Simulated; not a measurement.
# AsH (singlet): correlated methods under varied settings at distance As1–H2 = 2.862 Å

What do other methods and options give for AsH (singlet) at this geometry, and how long do they take?

The runs use an electronic-structure code, Gaussian basis; the settings change from run to run.

22 further runs of the same task are left out: 1 for a known fault of the program, 15 that didn't finish, 6 set aside as unsound or not needed.

## (1) What is computed

The geometry derives from a PBE0/def2-TZVP stationary point (not a proven minimum). One bond is set to the value named and the two fragments are kept rigid. No spin-orbit coupling is included. The filled d shell of As may be among the frozen orbitals whatever the setting's name suggests; the logs give the count.

2 atoms, charge 0, spin multiplicity 1.

Atoms are counted from 1 here; the program's logs count them from 0.

No contacts short enough for the rule that draws bonds.

## (2) BCCD on RHF/def2-SVP

File in.yaml:

```yaml
crystal:
  periodic: [false, false, false]
  atoms:
    - {symbol: As, position_ang: [0.000000, 0.000000, 0.000000]}
    - {symbol: H, position_ang: [0.000000, 0.000000, 2.862000]}
basis:
  gaussian: {orbitals: def2-SVP}
magnetization: {spin_polarized: false}
correlation: {method: bccd, electrons: valence, diis_vectors: 2}
accuracy: high
```

The run is started by

```bash
dft run in.yaml --threads 1 --pin off --events-out ev --progress --plain --max-ram 2393MiB
```

Standard output:

```text
Functional definition: HF
  name "HF"
  cite "Fock, Z. Phys. 61, 126 (1930) doi:10.1007/BF01340294"
  parent pbe
  exchange = exact_x
  correlation = 0
555 factors; integrals over basis functions are off by at most 5.0e-9 eV
mean field evaluation 1: about -60797.0546 eV, gradient 8.3e0 eV
mean field evaluation 2: about -60797.0647 eV, gradient 8.3e0 eV
mean field evaluation 4: about -60797.4511 eV, gradient 1.0e0 eV
mean field evaluation 8: about -60797.4550 eV, gradient 1.1e-5 eV
mean field evaluation 16: about -60797.4410 eV, gradient 1.0e0 eV
mean field evaluation 32: about -60797.4549 eV, gradient 1.4e-1 eV
mean field evaluation 64: about -60792.7171 eV, gradient 9.4e-1 eV
mean field evaluation 96: about -60791.2261 eV, gradient 1.8e1 eV
mean field -60797.45498048 eV, -2234.2652605375 hartree, gradient 2.0e-8 eV, S^2 0.000000; 2 other end points of the search recorded, 0 dependent functions left out; unrestricted orbitals would lower it
mean field evaluation 128: about -60797.4550 eV, gradient 9.7e-3 eV
mean field evaluation 160: about -60797.7054 eV, gradient 1.6e0 eV
mean field evaluation 192: about -60800.7536 eV, gradient 1.0e-3 eV
mean field evaluation 224: about -60800.7342 eV, gradient 1.2e0 eV
mean field evaluation 256: about -60800.7506 eV, gradient 2.1e-1 eV
mean field evaluation 288: about -60799.1944 eV, gradient 4.8e-1 eV
unrestricted determinant -60800.75361333 eV, -2234.3864830590 hartree, S^2 1.9379
9 core orbitals not correlated: weight in the atoms' cores, before any rotation towards them, 1.000 or more for the frozen orbitals, at most 0.000 for the correlated occupied ones
reference -60797.45498048 eV, -2234.2652605375 hartree; 8, 8 occupied and 20, 20 virtual orbitals, 555 factors
second order -6.12551157 eV of doubles, -0.00000000 eV of singles
cycle   1  -6.28723815 eV  change   -5.5e-1 eV  update   1.3e-1
cycle   2  -6.72068902 eV  change   -4.3e-1 eV  update   8.1e-2
cycle   3  -6.90060613 eV  change   -1.8e-1 eV  update   5.6e-2
cycle   4  -7.23910201 eV  change   -3.4e-1 eV  update   3.9e-2
cycle   5  -7.22795240 eV  change    1.1e-2 eV  update   1.7e-2
cycle   6  -7.24524308 eV  change   -1.7e-2 eV  update   1.5e-2
cycle   7  -7.28002970 eV  change   -3.5e-2 eV  update   1.3e-2
cycle   8  -7.30499895 eV  change   -2.5e-2 eV  update   9.7e-3
cycle   9  -7.33849431 eV  change   -3.3e-2 eV  update   6.7e-3
cycle  10  -7.34619250 eV  change   -7.7e-3 eV  update   3.6e-3
cycle  11  -7.34558259 eV  change    6.1e-4 eV  update   2.0e-3
cycle  12  -7.34537220 eV  change    2.1e-4 eV  update   1.4e-3
cycle  13  -7.34397987 eV  change    1.4e-3 eV  update   1.1e-3
cycle  14  -7.34169545 eV  change    2.3e-3 eV  update   9.4e-4
cycle  15  -7.33931203 eV  change    2.4e-3 eV  update   7.4e-4
cycle  16  -7.33734265 eV  change    2.0e-3 eV  update   5.4e-4
cycle  17  -7.33648930 eV  change    8.5e-4 eV  update   3.7e-4
cycle  18  -7.33572222 eV  change    7.7e-4 eV  update   2.5e-4
cycle  19  -7.33572955 eV  change   -7.3e-6 eV  update   1.3e-4
cycle  20  -7.33579298 eV  change   -6.3e-5 eV  update   7.5e-5
cycle  21  -7.33586203 eV  change   -6.9e-5 eV  update   5.8e-5
cycle  22  -7.33590825 eV  change   -4.6e-5 eV  update   4.6e-5
cycle  23  -7.33609879 eV  change   -1.9e-4 eV  update   4.2e-5
cycle  24  -7.33616326 eV  change   -6.4e-5 eV  update   2.6e-5
cycle  25  -7.33623779 eV  change   -7.5e-5 eV  update   1.8e-5
cycle  26  -7.33626147 eV  change   -2.4e-5 eV  update   9.9e-6
cycle  27  -7.33626298 eV  change   -1.5e-6 eV  update   6.0e-6
cycle  28  -7.33625514 eV  change    7.8e-6 eV  update   3.1e-6
cycle  29  -7.33625534 eV  change   -2.0e-7 eV  update   1.6e-6
cycle  30  -7.33625276 eV  change    2.6e-6 eV  update   1.3e-6
cycle  31  -7.33625212 eV  change    6.4e-7 eV  update   1.1e-6
cycle  32  -7.33625104 eV  change    1.1e-6 eV  update   9.3e-7
cycle  33  -7.33624874 eV  change    2.3e-6 eV  update   6.9e-7
cycle  34  -7.33624641 eV  change    2.3e-6 eV  update   4.1e-7
cycle  35  -7.33624447 eV  change    1.9e-6 eV  update   2.3e-7
cycle  36  -7.33624496 eV  change   -4.9e-7 eV  update   1.0e-7
cycle  37  -7.33624556 eV  change   -6.0e-7 eV  update   1.1e-7
cycle  38  -7.33623904 eV  change    6.5e-6 eV  update   1.5e-6
cycle  39  -7.33624229 eV  change   -3.3e-6 eV  update   8.6e-7
cycle  40  -7.33623532 eV  change    7.0e-6 eV  update   1.1e-6
cycle  41  -7.33623195 eV  change    3.4e-6 eV  update   4.4e-7
cycle  42  -7.33623144 eV  change    5.1e-7 eV  update   1.7e-7
cycle  43  -7.33623097 eV  change    4.7e-7 eV  update   7.6e-8
cycle  44  -7.33623085 eV  change    1.2e-7 eV  update   4.4e-8
cycle  45  -7.33623087 eV  change   -2.7e-8 eV  update   3.3e-8
cycle  46  -7.33623089 eV  change   -1.1e-8 eV  update   2.6e-8
cycle  47  -7.33623091 eV  change   -2.9e-8 eV  update   1.6e-8
cycle  48  -7.33623094 eV  change   -2.6e-8 eV  update   9.8e-9
cycle  49  -7.33623097 eV  change   -3.1e-8 eV  update   6.3e-9
cycle  50  -7.33623098 eV  change   -6.7e-9 eV  update   2.8e-9
cycle  51  -7.33623099 eV  change   -9.2e-9 eV  update   1.9e-9
cycle  52  -7.33623099 eV  change   -1.7e-9 eV  update   1.0e-9
cycle  53  -7.33623099 eV  change  -1.9e-11 eV  update  6.9e-10
cycle  54  -7.33623099 eV  change   4.6e-10 eV  update  6.0e-10
cycle  55  -7.33623099 eV  change   8.1e-10 eV  update  3.5e-10
cycle  56  -7.33623099 eV  change   9.5e-10 eV  update  2.7e-10
cycle  57  -7.33623099 eV  change    1.3e-9 eV  update  1.7e-10
cycle  58  -7.33623099 eV  change   2.5e-10 eV  update  8.2e-11
WARN: these amplitudes may be one of several solutions (largest doubles amplitude 0.47, level shift 2.15 eV)
Total energy: -60804.79121146 eV, -2234.5348620535 hartree
```

Run time: 2.5 s. Hardware: 1 thread of Arm Neoverse V2, shared host.

From the report: correlation -7.3362 eV; largest double amplitude 0.47. The report flags that the cluster equations may have other roots.

## (3) CCSDT on RHF/aug-cc-pVDZ

File in.yaml:

```yaml
crystal:
  periodic: [false, false, false]
  atoms:
    - {symbol: As, position_ang: [0.000000, 0.000000, 0.000000]}
    - {symbol: H, position_ang: [0.000000, 0.000000, 2.862000]}
basis:
  gaussian: {orbitals: aug-cc-pVDZ}
magnetization: {spin_polarized: false}
correlation: {method: ccsdt, electrons: outside_noble_gas}
output: {forces: true}
```

Same command.

Standard output:

```text
Functional definition: HF
  name "HF"
  cite "Fock, Z. Phys. 61, 126 (1930) doi:10.1007/BF01340294"
  parent pbe
  exchange = exact_x
  correlation = 0
773 factors; integrals over basis functions are off by at most 1.3e-7 eV
mean field evaluation 1: about -60804.0068 eV, gradient 7.6e0 eV
mean field evaluation 2: about -60804.0068 eV, gradient 7.6e0 eV
mean field evaluation 4: about -60804.4041 eV, gradient 8.6e-1 eV
mean field evaluation 8: about -60804.4125 eV, gradient 4.4e-4 eV
mean field evaluation 16: about -60803.5908 eV, gradient 1.0e1 eV
mean field evaluation 32: about -60801.0597 eV, gradient 7.2e0 eV
mean field evaluation 64: about -60800.2950 eV, gradient 3.1e-1 eV
mean field evaluation 96: about -60799.3385 eV, gradient 6.2e0 eV
mean field -60804.41253677 eV, -2234.5209460154 hartree, gradient 2.0e-6 eV, S^2 0.000000; 3 other end points of the search recorded, 0 dependent functions left out; unrestricted orbitals would lower it
mean field evaluation 128: about -60806.7732 eV, gradient 2.1e0 eV
mean field evaluation 160: about -60805.8818 eV, gradient 4.5e-1 eV
mean field evaluation 192: about -60807.6173 eV, gradient 1.1e-1 eV
mean field evaluation 224: about -60807.5596 eV, gradient 2.3e0 eV
unrestricted determinant -60807.61747566 eV, -2234.6387253470 hartree, S^2 1.9405
14 core orbitals not correlated: weight in the atoms' cores, before any rotation towards them, 1.000 or more for the frozen orbitals, at most 0.000 for the correlated occupied ones
reference -60804.41253677 eV, -2234.5209460154 hartree; 3, 3 occupied and 28, 28 virtual orbitals, 773 factors
second order -2.96400754 eV of doubles, -0.00000000 eV of singles
cycle   1  -3.53454422 eV  change   -7.2e-1 eV  update   1.3e-1
cycle   2  -4.29844620 eV  change   -7.6e-1 eV  update   8.7e-2
cycle   3  -4.50084501 eV  change   -2.0e-1 eV  update   4.4e-2
cycle   4  -4.49121565 eV  change    9.6e-3 eV  update   2.6e-2
cycle   5  -4.53616708 eV  change   -4.5e-2 eV  update   2.2e-2
cycle   6  -4.54289006 eV  change   -6.7e-3 eV  update   2.1e-2
cycle   7  -4.62069125 eV  change   -7.8e-2 eV  update   2.0e-2
cycle   8  -4.87215363 eV  change   -2.5e-1 eV  update   1.6e-2
cycle   9  -4.77077916 eV  change    1.0e-1 eV  update   7.7e-3
cycle  10  -4.84560034 eV  change   -7.5e-2 eV  update   6.1e-3
cycle  11  -4.81804638 eV  change    2.8e-2 eV  update   2.4e-3
cycle  12  -4.83186893 eV  change   -1.4e-2 eV  update   1.2e-3
cycle  13  -4.82782841 eV  change    4.0e-3 eV  update   4.4e-4
cycle  14  -4.82837360 eV  change   -5.5e-4 eV  update   1.6e-4
cycle  15  -4.82859732 eV  change   -2.2e-4 eV  update   5.5e-5
cycle  16  -4.82861225 eV  change   -1.5e-5 eV  update   2.0e-5
cycle  17  -4.82861878 eV  change   -6.5e-6 eV  update   9.9e-6
cycle  18  -4.82863211 eV  change   -1.3e-5 eV  update   3.8e-6
cycle  19  -4.82862211 eV  change    1.0e-5 eV  update   1.6e-6
cycle  20  -4.82862467 eV  change   -2.6e-6 eV  update   7.7e-7
cycle  21  -4.82862636 eV  change   -1.7e-6 eV  update   3.7e-7
cycle  22  -4.82862559 eV  change    7.7e-7 eV  update   2.3e-7
cycle  23  -4.82862499 eV  change    6.0e-7 eV  update   1.3e-7
cycle  24  -4.82862552 eV  change   -5.3e-7 eV  update   1.9e-7
cycle  25  -4.82862582 eV  change   -3.0e-7 eV  update   7.8e-8
cycle  26  -4.82862563 eV  change    1.9e-7 eV  update   1.1e-7
cycle  27  -4.82862556 eV  change    7.0e-8 eV  update   4.3e-8
WARN: these amplitudes may be one of several solutions (largest doubles amplitude 0.90, level shift 0.85 eV)
the calculation of the forces begins
Total energy: -60809.24116233 eV, -2234.6983947317 hartree
Atom 0 at     0.000000     0.000000     0.000000 Å, force     0.000000    -0.000000     1.085573 eV/Å
Atom 1 at     0.000000     0.000000     2.862000 Å, force     0.000000    -0.000000    -1.085573 eV/Å
Dipole moment:     0.000000    -0.000000    -0.140735 e Å
```

It took 7.5 s on 1 thread of Arm Neoverse V2, shared host.

From the report: correlation -4.8286 eV; T1 0.051; largest double amplitude 0.90. The report flags that the cluster equations may have other roots.

## (4) NEVPT2(6,7)/cc-pVDZ

File in.yaml:

```yaml
crystal:
  periodic: [false, false, false]
  atoms:
    - {symbol: As, position_ang: [0.000000, 0.000000, 0.000000]}
    - {symbol: H, position_ang: [0.000000, 0.000000, 2.862000]}
basis:
  gaussian: {orbitals: cc-pVDZ}
correlation: {method: sc_nevpt2, electrons: outside_noble_gas, active_space: {window: {electrons: 6, orbitals: 7}}}
```

Launched as before.

Standard output:

```text
Functional definition: HF
  name "HF"
  cite "Fock, Z. Phys. 61, 126 (1930) doi:10.1007/BF01340294"
  parent pbe
  exchange = exact_x
  correlation = 0
373 factors; integrals over basis functions are off by at most 5.2e-4 eV
mean field evaluation 1: about -60803.8739 eV, gradient 8.0e0 eV
mean field evaluation 2: about -60803.8745 eV, gradient 7.9e0 eV
mean field evaluation 4: about -60804.2499 eV, gradient 7.0e-1 eV
mean field evaluation 8: about -60804.2524 eV, gradient 7.8e-6 eV
mean field evaluation 16: about -60804.2524 eV, gradient 1.5e-5 eV
mean field -60804.25236176 eV, -2234.5150596922 hartree, gradient 4.0e-6 eV, S^2 0.000000; 2 other end points of the search recorded, 0 dependent functions left out; unrestricted orbitals would lower it
reference -60804.25236176 eV, -2234.5150596922 hartree; 17, 17 occupied and 15, 15 virtual orbitals, 373 factors
state -60807.75108026 eV, -2234.6436352256 hartree
state -60807.75108026 eV, -2234.6436352256 hartree; corrected -60808.66967464 eV, -2234.6773929465 hartree
Total energy: -60808.66967464 eV, -2234.6773929465 hartree
```

It took 6 s on 1 thread of Arm Neoverse V2, shared host.

From the report: 625 determinants; active occupations 1.97, 1.55, 1.00, 1.00, 0.45, 0.02, 0.01.

## (5) CCSD(T)/aug-cc-pVDZ

File in.yaml:

```yaml
crystal:
  periodic: [false, false, false]
  atoms:
    - {symbol: As, position_ang: [0.000000, 0.000000, 0.000000]}
    - {symbol: H, position_ang: [0.000000, 0.000000, 2.862000]}
basis:
  gaussian: {orbitals: aug-cc-pVDZ}
magnetization: {spin_polarized: false}
hamiltonian: {xc: {name: r2SCAN}}
correlation: {method: ccsd_t, electrons: all}
accuracy: high
```

The command is unchanged.

Standard output:

```text
Functional definition: r2SCAN
  name "r2SCAN"
  cite "Furness, Kaplan, Ning, Perdew & Sun, J. Phys. Chem. Lett. 11, 8208 (2020) doi:10.1021/acs.jpclett.0c02405"
  cite "Furness, Kaplan, Ning, Perdew & Sun, J. Phys. Chem. Lett. 11, 9248 (2020) doi:10.1021/acs.jpclett.0c03077"
  parent r2scan
  parameter k0 = 0.174
  parameter k1 = 0.065
  parameter a1 = 4.9479
  exchange = r2scan_x(k0 = k0, k1 = k1, a1 = a1)
  correlation = r2scan_c
758 factors; integrals over basis functions are off by at most 4.5e-9 eV
mean field evaluation 1: about -60849.0562 eV, gradient 1.3e1 eV
mean field evaluation 2: about -60849.0552 eV, gradient 1.3e1 eV
mean field evaluation 4: about -60849.7646 eV, gradient 7.0e0 eV
mean field evaluation 8: about -60850.0445 eV, gradient 3.3e0 eV
mean field evaluation 16: about -60850.0988 eV, gradient 3.6e-5 eV
mean field evaluation 32: about -60842.7491 eV, gradient 1.7e1 eV
mean field evaluation 64: about -60842.7491 eV, gradient 1.7e1 eV
mean field -60850.09884452 eV, -2236.1998868579 hartree, gradient 2.3e-8 eV, S^2 0.000000; 8 other end points of the search recorded, 0 dependent functions left out; unrestricted orbitals would lower it
mean field evaluation 96: about -60807.6093 eV, gradient 4.0e-2 eV
unrestricted determinant -60807.61747580 eV, -2234.6387253523 hartree, S^2 1.9405
reference -60803.96294508 eV, -2234.5044238252 hartree; 17, 17 occupied and 28, 28 virtual orbitals, 758 factors
second order -4.20178388 eV of doubles, -0.37769412 eV of singles
cycle   1  -4.66891769 eV  change   -6.1e-1 eV  update   1.1e-1
cycle   2  -4.99675391 eV  change   -3.3e-1 eV  update   6.9e-2
cycle   3  -5.38064033 eV  change   -3.8e-1 eV  update   4.7e-2
cycle   4  -5.40572491 eV  change   -2.5e-2 eV  update   1.9e-2
cycle   5  -5.41169374 eV  change   -6.0e-3 eV  update   1.4e-2
cycle   6  -5.44919958 eV  change   -3.8e-2 eV  update   1.2e-2
cycle   7  -5.45470151 eV  change   -5.5e-3 eV  update   9.1e-3
cycle   8  -5.49379290 eV  change   -3.9e-2 eV  update   4.6e-3
cycle   9  -5.49717707 eV  change   -3.4e-3 eV  update   1.6e-3
cycle  10  -5.49131510 eV  change    5.9e-3 eV  update   6.2e-4
cycle  11  -5.49381907 eV  change   -2.5e-3 eV  update   2.8e-4
cycle  12  -5.49358166 eV  change    2.4e-4 eV  update   4.8e-5
cycle  13  -5.49355637 eV  change    2.5e-5 eV  update   1.5e-5
cycle  14  -5.49355179 eV  change    4.6e-6 eV  update   4.7e-6
cycle  15  -5.49355407 eV  change   -2.3e-6 eV  update   1.9e-6
cycle  16  -5.49355487 eV  change   -8.0e-7 eV  update   6.5e-7
cycle  17  -5.49355537 eV  change   -5.0e-7 eV  update   2.7e-7
cycle  18  -5.49355546 eV  change   -9.1e-8 eV  update   1.7e-7
cycle  19  -5.49355577 eV  change   -3.1e-7 eV  update   6.3e-8
cycle  20  -5.49355317 eV  change    2.6e-6 eV  update   6.4e-7
cycle  21  -5.49355049 eV  change    2.7e-6 eV  update   3.9e-7
cycle  22  -5.49354980 eV  change    6.9e-7 eV  update   1.1e-7
cycle  23  -5.49354955 eV  change    2.4e-7 eV  update   4.1e-8
cycle  24  -5.49354952 eV  change    2.9e-8 eV  update   1.1e-8
cycle  25  -5.49354954 eV  change   -2.0e-8 eV  update   4.0e-9
cycle  26  -5.49354955 eV  change   -6.7e-9 eV  update   1.1e-9
cycle  27  -5.49354955 eV  change  -2.8e-10 eV  update  3.3e-10
perturbative correction -0.39538064 eV, -0.0145299704 hartree
WARN: these amplitudes may be one of several solutions (largest doubles amplitude 0.40, level shift 2.35 eV)
Total energy: -60809.85187526 eV, -2234.7208380179 hartree
```

It took 15 s on 1 thread of Arm Neoverse V2, shared host.

From the report: correlation -5.8889 eV; T1 0.008; largest double amplitude 0.40. The orbitals are Kohn-Sham ones, so correlation energy and T1 don't compare with those on Hartree-Fock orbitals. The report flags that the cluster equations may have other roots.

[end of part 1 of 2]
